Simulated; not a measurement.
# C2H7ClSi: a few steps of dynamics

What does C2H7ClSi do in its first 100 fs with a Langevin thermostat, with the temperature set to 1500 K?

Computed with an electronic-structure code, Gaussian basis. Level: revPBE/def2-SVP.

## Step 1: Structure used throughout

The structure was relaxed beforehand with PBE0-D4 in a triple-zeta def2 set.

SMILES `[SiH3]CCCl`, 11 atoms, charge 0, spin multiplicity 1.

Atoms are counted from 1 here; the program's logs count them from 0.

Bond lengths: Si1–C2 1.884 Å, Si1–H5 1.488 Å, Si1–H6 1.486 Å, Si1–H7 1.488 Å, C2–C3 1.508 Å, C2–H8 1.094 Å, C2–H9 1.094 Å, C3–Cl4 1.793 Å, C3–H10 1.090 Å, C3–H11 1.090 Å. Angles: C2–Si1–H5 110.3°, C2–Si1–H6 109.7°, C2–Si1–H7 110.3°, H5–Si1–H6 109.1°, H5–Si1–H7 108.4°, H6–Si1–H7 109.1°, Si1–C2–C3 112.7°, Si1–C2–H8 108.5°, Si1–C2–H9 108.5°, C3–C2–H8 110.1°, C3–C2–H9 110.1°, H8–C2–H9 106.8°, C2–C3–Cl4 112.1°, C2–C3–H10 112.0°, C2–C3–H11 112.0°, Cl4–C3–H10 105.9°, Cl4–C3–H11 105.9°, H10–C3–H11 108.6°.

Geometry (Å):

```xyz
11
charge 0, multiplicity 1
Si    0.04071    1.52401    0.04707
C    -0.57916   -0.24641    0.22631
C     0.43817   -1.26627   -0.21949
Cl   -0.16644   -2.94513   -0.04329
H     0.37127    1.81313   -1.37440
H    -1.00938    2.47069    0.50366
H     1.26681    1.72638    0.86511
H    -0.84766   -0.41554    1.27344
H    -1.49886   -0.35251   -0.35686
H     0.69703   -1.15069   -1.27192
H     1.35293   -1.21448    0.37086
```

## Step 2: The run

in.yaml

```yaml
crystal:
  periodic: [false, false, false]
  atoms:
    - {symbol: Si, position_ang: [0.040707, 1.524014, 0.047075]}
    - {symbol: C, position_ang: [-0.579164, -0.246411, 0.226314]}
    - {symbol: C, position_ang: [0.438171, -1.266274, -0.219489]}
    - {symbol: Cl, position_ang: [-0.166437, -2.945128, -0.043290]}
    - {symbol: H, position_ang: [0.371266, 1.813134, -1.374401]}
    - {symbol: H, position_ang: [-1.009383, 2.470694, 0.503661]}
    - {symbol: H, position_ang: [1.266809, 1.726383, 0.865105]}
    - {symbol: H, position_ang: [-0.847664, -0.415542, 1.273444]}
    - {symbol: H, position_ang: [-1.498860, -0.352507, -0.356856]}
    - {symbol: H, position_ang: [0.697027, -1.150686, -1.271922]}
    - {symbol: H, position_ang: [1.352930, -1.214478, 0.370860]}
basis:
  gaussian: {orbitals: def2-SVP}
hamiltonian: {xc: {name: revPBE}}
md: {timestep: 2 fs, n_steps: 50, ensemble: nvt_langevin, temperature: 1500, initial_velocities: maxwell_boltzmann, friction: 0.01, seed: 585}
```

The run is started by

```sh
> dft run in.yaml --threads 4 --pin off --events-out ev --progress --plain --max-ram 10444MiB
```

What it wrote:

```text
Functional definition: revPBE
  name "revPBE"
  cite "Zhang & Yang, Phys. Rev. Lett. 80, 890 (1998) doi:10.1103/PhysRevLett.80.890"
  cite "Perdew, Burke & Ernzerhof, Phys. Rev. Lett. 77, 3865 (1996) doi:10.1103/PhysRevLett.77.3865"
  parameter kappa = 1.245
  parameter beta = 0.06672455060314922
  exchange = pbe_x(kappa = kappa, mu = beta*pi^2/3)
  correlation = pbe_c(beta = beta)
1113 factors; their error is unknown
mean field evaluation 1: about -22568.4285 eV, gradient 5.3e1 eV
mean field evaluation 2: about -22555.0301 eV, gradient 8.6e1 eV
mean field evaluation 4: about -22575.7660 eV, gradient 3.2e0 eV
mean field evaluation 8: about -22575.7916 eV, gradient 1.7e-1 eV
mean field evaluation 16: about -22575.7226 eV, gradient 2.0e-4 eV
mean field -22575.72258812 eV, -829.6425027389 hartree, gradient 2.0e-5 eV, S^2 0.000000; 0 other end points of the search recorded, 0 dependent functions left out
the calculation of the forces begins
reference -22575.72263165 eV, -829.6425043386 hartree; 25, 25 occupied and 74, 74 virtual orbitals, 1113 factors
md step     0: t =     0.00 fs  T =  1363.6 K  F+E_penalty+E_count = -22575.72258812 eV  E_kin = 1.938900 eV  (27 SCF iters)
these checks for a lower state are left out or cut short: starts, cluster_reference, orbital_swaps, neighbouring_geometries, increment
1113 factors; their error is unknown
mean field -22574.68969342 eV, -829.6045445588 hartree, gradient 1.7e-5 eV, S^2 0.000000; 0 other end points of the search recorded, 0 dependent functions left out
the calculation of the forces begins
reference -22574.68973722 eV, -829.6045461684 hartree; 25, 25 occupied and 74, 74 virtual orbitals, 1113 factors
md step     1: t =     2.00 fs  T =   943.6 K  F+E_penalty+E_count = -22574.68969342 eV  E_kin = 1.341687 eV  (28 SCF iters)
these checks for a lower state are left out or cut short: starts, cluster_reference, orbital_swaps, neighbouring_geometries, increment
1113 factors; their error is unknown
mean field evaluation 32: about -22574.9631 eV, gradient 2.1e-5 eV
mean field -22574.96312740 eV, -829.6145930724 hartree, gradient 2.1e-5 eV, S^2 0.000000; 0 other end points of the search recorded, 0 dependent functions left out
the calculation of the forces begins
reference -22574.96317164 eV, -829.6145946983 hartree; 25, 25 occupied and 74, 74 virtual orbitals, 1113 factors
md step     2: t =     4.00 fs  T =  1000.7 K  F+E_penalty+E_count = -22574.96312740 eV  E_kin = 1.422888 eV  (28 SCF iters)
[... from here on, the SCF cycles and remarks between the steps are left out ...]
md step     3: t =     6.00 fs  T =   558.1 K  F+E_penalty+E_count = -22574.31478956 eV  E_kin = 0.793596 eV  (28 SCF iters)
md step     4: t =     8.00 fs  T =   554.9 K  F+E_penalty+E_count = -22574.24623834 eV  E_kin = 0.788957 eV  (28 SCF iters)
md step     5: t =    10.00 fs  T =   709.9 K  F+E_penalty+E_count = -22574.68762197 eV  E_kin = 1.009346 eV  (28 SCF iters)
md step     6: t =    12.00 fs  T =   524.1 K  F+E_penalty+E_count = -22574.43461083 eV  E_kin = 0.745256 eV  (28 SCF iters)
md step     7: t =    14.00 fs  T =   685.6 K  F+E_penalty+E_count = -22574.80952019 eV  E_kin = 0.974843 eV  (27 SCF iters)
md step     8: t =    16.00 fs  T =   984.1 K  F+E_penalty+E_count = -22575.05905880 eV  E_kin = 1.399257 eV  (28 SCF iters)
md step     9: t =    18.00 fs  T =   941.2 K  F+E_penalty+E_count = -22575.05120402 eV  E_kin = 1.338186 eV  (28 SCF iters)
md step    10: t =    20.00 fs  T =  1049.9 K  F+E_penalty+E_count = -22575.06572439 eV  E_kin = 1.492826 eV  (28 SCF iters)
md step    11: t =    22.00 fs  T =   983.2 K  F+E_penalty+E_count = -22574.75468527 eV  E_kin = 1.398043 eV  (28 SCF iters)
md step    12: t =    24.00 fs  T =   879.2 K  F+E_penalty+E_count = -22574.76959129 eV  E_kin = 1.250126 eV  (28 SCF iters)
md step    13: t =    26.00 fs  T =   856.8 K  F+E_penalty+E_count = -22574.48796206 eV  E_kin = 1.218303 eV  (27 SCF iters)
md step    14: t =    28.00 fs  T =   781.7 K  F+E_penalty+E_count = -22574.16636472 eV  E_kin = 1.111430 eV  (27 SCF iters)
md step    15: t =    30.00 fs  T =  1047.5 K  F+E_penalty+E_count = -22574.49079065 eV  E_kin = 1.489380 eV  (28 SCF iters)
md step    16: t =    32.00 fs  T =  1080.0 K  F+E_penalty+E_count = -22574.64940792 eV  E_kin = 1.535619 eV  (28 SCF iters)
md step    17: t =    34.00 fs  T =   994.6 K  F+E_penalty+E_count = -22574.47031110 eV  E_kin = 1.414164 eV  (28 SCF iters)
md step    18: t =    36.00 fs  T =  1036.1 K  F+E_penalty+E_count = -22574.57282318 eV  E_kin = 1.473201 eV  (28 SCF iters)
md step    19: t =    38.00 fs  T =  1047.8 K  F+E_penalty+E_count = -22574.29749750 eV  E_kin = 1.489812 eV  (28 SCF iters)
md step    20: t =    40.00 fs  T =   935.8 K  F+E_penalty+E_count = -22574.24874725 eV  E_kin = 1.330626 eV  (27 SCF iters)
md step    21: t =    42.00 fs  T =  1025.1 K  F+E_penalty+E_count = -22574.40758426 eV  E_kin = 1.457602 eV  (27 SCF iters)
md step    22: t =    44.00 fs  T =   720.1 K  F+E_penalty+E_count = -22573.96082281 eV  E_kin = 1.023886 eV  (27 SCF iters)
md step    23: t =    46.00 fs  T =   762.4 K  F+E_penalty+E_count = -22574.13842228 eV  E_kin = 1.083993 eV  (27 SCF iters)
md step    24: t =    48.00 fs  T =   794.5 K  F+E_penalty+E_count = -22574.09252993 eV  E_kin = 1.129675 eV  (28 SCF iters)
md step    25: t =    50.00 fs  T =   824.6 K  F+E_penalty+E_count = -22574.13121438 eV  E_kin = 1.172510 eV  (28 SCF iters)
md step    26: t =    52.00 fs  T =  1019.1 K  F+E_penalty+E_count = -22574.53701768 eV  E_kin = 1.449024 eV  (28 SCF iters)
md step    27: t =    54.00 fs  T =  1123.8 K  F+E_penalty+E_count = -22574.90481483 eV  E_kin = 1.597878 eV  (27 SCF iters)
md step    28: t =    56.00 fs  T =  1036.3 K  F+E_penalty+E_count = -22574.62584112 eV  E_kin = 1.473410 eV  (28 SCF iters)
md step    29: t =    58.00 fs  T =  1034.0 K  F+E_penalty+E_count = -22574.73452534 eV  E_kin = 1.470211 eV  (28 SCF iters)
md step    30: t =    60.00 fs  T =  1088.0 K  F+E_penalty+E_count = -22574.72319617 eV  E_kin = 1.547051 eV  (28 SCF iters)
md step    31: t =    62.00 fs  T =  1061.0 K  F+E_penalty+E_count = -22574.64793896 eV  E_kin = 1.508645 eV  (28 SCF iters)
md step    32: t =    64.00 fs  T =  1099.0 K  F+E_penalty+E_count = -22574.61809622 eV  E_kin = 1.562628 eV  (28 SCF iters)
md step    33: t =    66.00 fs  T =  1001.7 K  F+E_penalty+E_count = -22574.31383361 eV  E_kin = 1.424262 eV  (28 SCF iters)
md step    34: t =    68.00 fs  T =   968.6 K  F+E_penalty+E_count = -22574.39031554 eV  E_kin = 1.377201 eV  (28 SCF iters)
md step    35: t =    70.00 fs  T =   877.8 K  F+E_penalty+E_count = -22574.38874005 eV  E_kin = 1.248110 eV  (28 SCF iters)
md step    36: t =    72.00 fs  T =   977.9 K  F+E_penalty+E_count = -22574.51819175 eV  E_kin = 1.390381 eV  (28 SCF iters)
md step    37: t =    74.00 fs  T =  1212.4 K  F+E_penalty+E_count = -22574.83632149 eV  E_kin = 1.723862 eV  (28 SCF iters)
md step    38: t =    76.00 fs  T =  1177.7 K  F+E_penalty+E_count = -22574.56813412 eV  E_kin = 1.674568 eV  (28 SCF iters)
md step    39: t =    78.00 fs  T =  1099.0 K  F+E_penalty+E_count = -22574.43811595 eV  E_kin = 1.562645 eV  (29 SCF iters)
md step    40: t =    80.00 fs  T =   933.4 K  F+E_penalty+E_count = -22573.97694070 eV  E_kin = 1.327152 eV  (28 SCF iters)
md step    41: t =    82.00 fs  T =  1162.9 K  F+E_penalty+E_count = -22574.24646672 eV  E_kin = 1.653464 eV  (28 SCF iters)
md step    42: t =    84.00 fs  T =  1399.6 K  F+E_penalty+E_count = -22574.42197504 eV  E_kin = 1.990043 eV  (27 SCF iters)
md step    43: t =    86.00 fs  T =  1352.0 K  F+E_penalty+E_count = -22574.38925484 eV  E_kin = 1.922294 eV  (28 SCF iters)
md step    44: t =    88.00 fs  T =  1251.1 K  F+E_penalty+E_count = -22574.44124394 eV  E_kin = 1.778916 eV  (28 SCF iters)
md step    45: t =    90.00 fs  T =  1243.6 K  F+E_penalty+E_count = -22574.29924384 eV  E_kin = 1.768266 eV  (27 SCF iters)
md step    46: t =    92.00 fs  T =  1236.8 K  F+E_penalty+E_count = -22574.53406336 eV  E_kin = 1.758576 eV  (27 SCF iters)
md step    47: t =    94.00 fs  T =  1191.4 K  F+E_penalty+E_count = -22574.43633841 eV  E_kin = 1.693968 eV  (27 SCF iters)
md step    48: t =    96.00 fs  T =  1158.3 K  F+E_penalty+E_count = -22574.54750800 eV  E_kin = 1.647005 eV  (27 SCF iters)
md step    49: t =    98.00 fs  T =  1063.1 K  F+E_penalty+E_count = -22574.48625062 eV  E_kin = 1.511634 eV  (28 SCF iters)
these checks for a lower state are left out or cut short: starts, cluster_reference, orbital_swaps, neighbouring_geometries, increment
1113 factors; their error is unknown
mean field -22574.23075252 eV, -829.5876787921 hartree, gradient 1.2e-5 eV, S^2 0.000000; 0 other end points of the search recorded, 0 dependent functions left out
the calculation of the forces begins
reference -22574.23079741 eV, -829.5876804415 hartree; 25, 25 occupied and 74, 74 virtual orbitals, 1113 factors
1113 factors; their error is unknown
mean field evaluation 416: about -22574.3008 eV, gradient 2.5e-1 eV
mean field -22574.23075252 eV, -829.5876787921 hartree, gradient 1.5e-5 eV, S^2 0.000000; 1 other end points of the search recorded, 0 dependent functions left out
the calculation of the forces begins
reference -22574.23079741 eV, -829.5876804415 hartree; 25, 25 occupied and 74, 74 virtual orbitals, 1113 factors
md step    50: t =   100.00 fs  T =   986.5 K  F+E_penalty+E_count = -22574.23075252 eV  E_kin = 1.402604 eV  (27 SCF iters)
Total energy: -22574.23079741 eV, -829.5876804415 hartree
Atom 0 at    -0.634504     1.548492     0.287034 Å, force     1.051319    -1.375355    -0.524592 eV/Å
Atom 1 at    -0.831006    -0.492142     0.159447 Å, force     1.174417     2.607627     4.479955 eV/Å
Atom 2 at     0.094444    -1.514848    -0.471418 Å, force     1.838843     0.672574     0.034338 eV/Å
Atom 3 at    -0.311557    -3.158585     0.005847 Å, force    -1.222244    -1.989599     0.023139 eV/Å
Atom 4 at    -1.424226     2.037665    -0.848909 Å, force    -0.175036     0.640068    -0.549153 eV/Å
Atom 5 at    -1.061137     2.267424     1.534510 Å, force    -0.541474    -0.503247     0.222177 eV/Å
Atom 6 at     0.826184     1.967022     0.343292 Å, force    -0.112270    -0.136292    -0.479496 eV/Å
Atom 7 at    -0.519029    -0.486194     1.418048 Å, force    -1.193464    -0.716120    -2.867649 eV/Å
Atom 8 at    -1.933087    -0.559827     0.120551 Å, force    -0.022977    -0.728260    -0.258017 eV/Å
Atom 9 at     0.272490    -1.499215    -1.611809 Å, force    -0.295676     0.218353     1.313825 eV/Å
Atom 10 at     1.069612    -1.561972     0.131187 Å, force    -0.501439     1.310251    -1.394526 eV/Å
Dipole moment:     0.032933     0.257732    -0.027675 e Å
```

Wall time 46 s (4 threads of Intel Xeon Platinum 8259CL at 2.50GHz, shared host).

## Step 3: The trajectory

Every 4 steps, with energies from the start:

| time (fs) | T (K) | potential (meV) | C3–H11 (Å) |
| --- | --- | --- | --- |
| 0.0 | 1364 | 0.0 | 1.090 |
| 8.0 | 555 | 1476.4 | 1.268 |
| 16.0 | 984 | 663.5 | 1.204 |
| 24.0 | 879 | 953.0 | 1.039 |
| 32.0 | 1080 | 1073.2 | 1.049 |
| 40.0 | 936 | 1473.8 | 1.255 |
| 48.0 | 795 | 1630.1 | 1.223 |
| 56.0 | 1036 | 1096.7 | 1.011 |
| 64.0 | 1099 | 1104.5 | 1.083 |
| 72.0 | 978 | 1204.4 | 1.205 |
| 80.0 | 933 | 1745.6 | 1.279 |
| 88.0 | 1251 | 1281.3 | 1.094 |
| 96.0 | 1158 | 1175.1 | 1.047 |

Positions (Å) and forces (eV/Å) at 100.0 fs:

```xyz
11

Si   -0.635    1.548    0.287    1.051   -1.375   -0.525
C    -0.831   -0.492    0.159    1.174    2.608    4.480
C     0.094   -1.515   -0.471    1.839    0.673    0.034
Cl   -0.312   -3.159    0.006   -1.222   -1.990    0.023
H    -1.424    2.038   -0.849   -0.175    0.640   -0.549
H    -1.061    2.267    1.535   -0.541   -0.503    0.222
H     0.826    1.967    0.343   -0.112   -0.136   -0.479
H    -0.519   -0.486    1.418   -1.193   -0.716   -2.868
H    -1.933   -0.560    0.121   -0.023   -0.728   -0.258
H     0.272   -1.499   -1.612   -0.296    0.218    1.314
H     1.070   -1.562    0.131   -0.501    1.310   -1.395
```

## Step 4: Results

```
                         quantity                            value
                           length               50 steps of 2.0 fs
temperature, first and last frame                      1364, 986 K
         temperature, second half  mean 1099 K, from 825 to 1400 K
           swing of the potential                         1762 meV
                  range of C3–H11                 0.944 to 1.290 Å
```

In words: The temperature starts at 1364 K and ranges from 524 to 1400 K; in so small a system it swings widely. C3–H11 swings most, by 0.35 Å; no bond breaks. A run of 100 fs gives no averages.
